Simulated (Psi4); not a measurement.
# CH3Br (bromomethane) at revPBE/cc-pVTZ

What is the vertical ionisation energy of CH3Br (bromomethane) at revPBE/cc-pVTZ? 

The results are computed with Psi4 1.11.

2 further runs of the same task are left out: 2 set aside as unsound or not needed. Runs told in other sessions of the task aren't counted.

**The experiment to reproduce.**

From NIST CCCBDB, for the gas: dipole moment 1.81 D.

How close the calculation comes is told below.

## Step 1: The molecule

CH3Br: 5 atoms, total charge 0, spin state singlet. As SMILES, `CBr`. The shape is that of a PBE0-D4/def2-TZVP optimisation.

Bond lengths: C1–Br2 1.933 Å, C1–H3 1.086 Å, C1–H4 1.086 Å, C1–H5 1.086 Å. Angles: Br2–C1–H3 108.0°, Br2–C1–H4 108.0°, Br2–C1–H5 108.0°, H3–C1–H4 110.9°, H3–C1–H5 110.9°, H4–C1–H5 110.9°.

## Step 2: Energy and forces at revPBE/cc-pVTZ

job.in reads:

```
memory 1600 mb

molecule molecule1 {
  0 1
  C
  Br 1 1.932518
  H 1 1.086124 2 107.96889
  H 1 1.086087 3 110.92702 2 118.1162
  H 1 1.085947 4 110.92842 3 -123.76017
  symmetry c1
  no_reorient
  no_com
}

set globals {
  basis cc-pVTZ
  reference rks
  puream true
  e_convergence 1e-09
  d_convergence 1e-08
  scf_type pk
  dft_radial_points 99
  dft_spherical_points 590
}

e_tot, wfn = gradient("revpbe", return_wfn=True)
print_variables()
```

Launch:

```console
$ psi4 job.in job.out -n 1
```

job.out:

```text
[...]
  Running in c1 symmetry.
[...]
  Nuclear repulsion =   89.459743713865947
[...]
  Multiplicity = 1
[...]
  Nalpha       = 22
  Nbeta        = 22
[...]
    Number of basis functions: 115
[...]
   @RKS iter   1: -2613.44234526803803   -1.22404e+00   1.15347e-02 ADIIS/DIIS
[...]
   @RKS iter  10: -2613.89448411654212   -1.17325e-10   9.99261e-09 DIIS
[...]
    Orbital Energies [Eh]
    ---------------------
    Doubly Occupied:
       1A   -481.037103     2A    -61.817692     3A    -55.723544
       4A    -55.719321     5A    -55.719321     6A     -9.947495
       7A     -8.409122     8A     -6.283807     9A     -6.270738
      10A     -6.270738    11A     -2.484115    12A     -2.480787
      13A     -2.480787    14A     -2.471160    15A     -2.471160
      16A     -0.738961    17A     -0.609192    18A     -0.398824
      19A     -0.398801    20A     -0.353258    21A     -0.242098
      22A     -0.242095
[...]
  @RKS Final Energy: -2613.89448411654212
   => Energetics <=
    Nuclear Repulsion Energy =             89.4597437138659473
    One-Electron Energy =               -3813.0952176621622129
    Two-Electron Energy =                1207.3409784946627497
    DFT Exchange-Correlation Energy =     -97.5999886629086433
    Empirical Dispersion Energy =           0.0000000000000000
    VV10 Nonlocal Energy =                  0.0000000000000000
    Total Energy =                      -2613.8944841165421167
[...]
 Multipole Moments:
 ------------------------------------------------------------------------------------
     Multipole            Electronic (a.u.)      Nuclear  (a.u.)        Total (a.u.)
 ------------------------------------------------------------------------------------
 L = 1.  Multiply by 2.5417464519 to convert [e a0] to [Debye]
 Dipole X            :          0.0001988           -0.0002055           -0.0000067
 Dipole Y            :         -0.0001418            0.0001408           -0.0000009
 Dipole Z            :          7.4572784           -8.1730850           -0.7158066
 Magnitude           :                                                    0.7158066
[...]
  -Total Gradient:
     Atom            X                  Y                   Z
    ------   -----------------  -----------------  -----------------
       1        0.000080662871    -0.000067490185     0.004690274350
       2       -0.000003213345     0.000002424545    -0.010664051366
       3       -0.000000990405    -0.004454678440     0.001979170315
       4        0.003879604462     0.002238113781     0.001984852550
       5       -0.003955964988     0.002281695814     0.002007542982
[...]
```

It took 63 s on 1 thread of AMD EPYC 9R45 (Zen 5), shared host; peak memory 1.5 GiB.

## Step 3: The doublet cation at the same level

job.dat reads:

```
memory 1600 MB

molecule m {
  1 2
  C     -0.20087789     0.23357015     0.16705179
  Br     1.89180482    -2.20039710    -1.57451981
  H      0.97604354     1.84002633     0.66386079
  H     -0.95676834    -0.66915202     1.84815215
  H     -1.71020214     0.79595264    -1.10454492
  units bohr
  symmetry c1
}

set reference uks
set puream true
set e_convergence 1e-09
set d_convergence 1e-08
set scf_type pk
set dft_radial_points 99
set dft_spherical_points 590
set maxiter 100

E, wfn = gradient("revpbe/cc-pVTZ", return_wfn=True)
oeprop(wfn, "DIPOLE", "MULLIKEN_CHARGES", "QUADRUPOLE")
```

Launch:

```console
$ psi4 job.dat job.out -n 1
```

job.out, shortened:

```text
[...]
  Running in c1 symmetry.
[...]
  Nuclear repulsion =   89.459743218934292
[...]
  Multiplicity = 2
[...]
  Nalpha       = 22
  Nbeta        = 21
[...]
    Number of basis functions: 115
[...]
   @UKS iter   1: -2613.13360786152407   -9.15306e-01   1.05491e-02 DIIS/ADIIS
[...]
   @UKS iter  29: -2613.51207399333271   -2.95586e-11   2.35703e-09 DIIS
[...]
   @S^2 Observed:                7.525690877E-01
[...]
  @UKS Final Energy: -2613.51207399333271
   => Energetics <=
    Nuclear Repulsion Energy =             89.4597432189342925
    One-Electron Energy =               -3798.8411023757507792
    Two-Electron Energy =                1193.1587401811038944
    DFT Exchange-Correlation Energy =     -97.2894550176200994
    Empirical Dispersion Energy =           0.0000000000000000
    VV10 Nonlocal Energy =                  0.0000000000000000
    Total Energy =                      -2613.5120739933327059
  UHF NO Occupations:
  HONO-2 :   20  A 1.9996974
  HONO-1 :   21  A 1.9993348
[...]
  -Total Gradient:
     Atom            X                  Y                   Z
    ------   -----------------  -----------------  -----------------
       1        0.010945808922    -0.000471828680     0.017030747496
       2       -0.000392926161    -0.001039696485    -0.002857538476
       3       -0.012041083038    -0.005975786805    -0.006702266308
       4       -0.001763882181     0.007360011844    -0.013011955993
       5        0.003250905187     0.000128791045     0.005541941612
[...]
 Multipole Moments:
 ------------------------------------------------------------------------------------
     Multipole            Electronic (a.u.)      Nuclear  (a.u.)        Total (a.u.)
 ------------------------------------------------------------------------------------
 L = 1.  Multiply by 2.5417464519 to convert [e a0] to [Debye]
 Dipole X            :          4.0339941           -4.6833051           -0.6493110
[...]
  Mulliken Charges: (a.u.)
   Center  Symbol    Alpha    Beta     Spin     Total
       1     C     3.09450  3.06977  0.02473 -0.16426
       2    BR    17.64256 16.74350  0.89906  0.61395
       3     H     0.42595  0.38681  0.03914  0.18723
       4     H     0.42598  0.38675  0.03923  0.18726
       5     H     0.41101  0.41317 -0.00215  0.17582
   Total alpha = 22.00000, Total beta = 21.00000, Total charge =  1.00000
    Psi4 run time: 0:01:38.39
```

It took 99 s on 1 thread of AMD EPYC 9R45 (Zen 5), shared host; peak memory 1.5 GiB.

## Step 4: What came out

Level: revPBE/cc-pVTZ.

| quantity | value |
| --- | --- |
| singlet CH3Br: total energy | -2613.89448 Eh |
| singlet CH3Br: dipole moment | 1.82 D |
| singlet CH3Br: HOMO energy | -6.59 eV |
| singlet CH3Br: LUMO energy | -0.92 eV |
| singlet CH3Br: HOMO–LUMO gap | 5.67 eV |
| singlet CH3Br: largest force on an atom | 0.548 eV/Å |
| doublet cation: total energy | -2613.51207 Eh |
| doublet cation: HOMO energy (highest over α and β) | -14.36 eV |
| doublet cation: LUMO energy (lowest over α and β) | -14.16 eV |
| doublet cation: ⟨S²⟩ | 0.753 |
| doublet cation: largest force on an atom | 1.041 eV/Å |
| vertical ionisation energy (to the doublet cation) | 10.406 eV |

**Reading.** The vertical ionisation energy comes to 10.41 eV (240 kcal/mol). The largest force (singlet CH3Br) is 0.55 eV/Å: the shape isn't a stationary point for this species at this level. −ε(HOMO) before ionisation, 6.59 eV, is 3.82 eV below this ionisation energy. At revPBE/cc-pVTZ: Experiment gives 1.81 D for the dipole moment (NIST CCCBDB), so the computed value is within 0.01 D. Mulliken charges (doublet cation) run from -0.16 on C1 to +0.61 on Br2; they depend strongly on the basis.
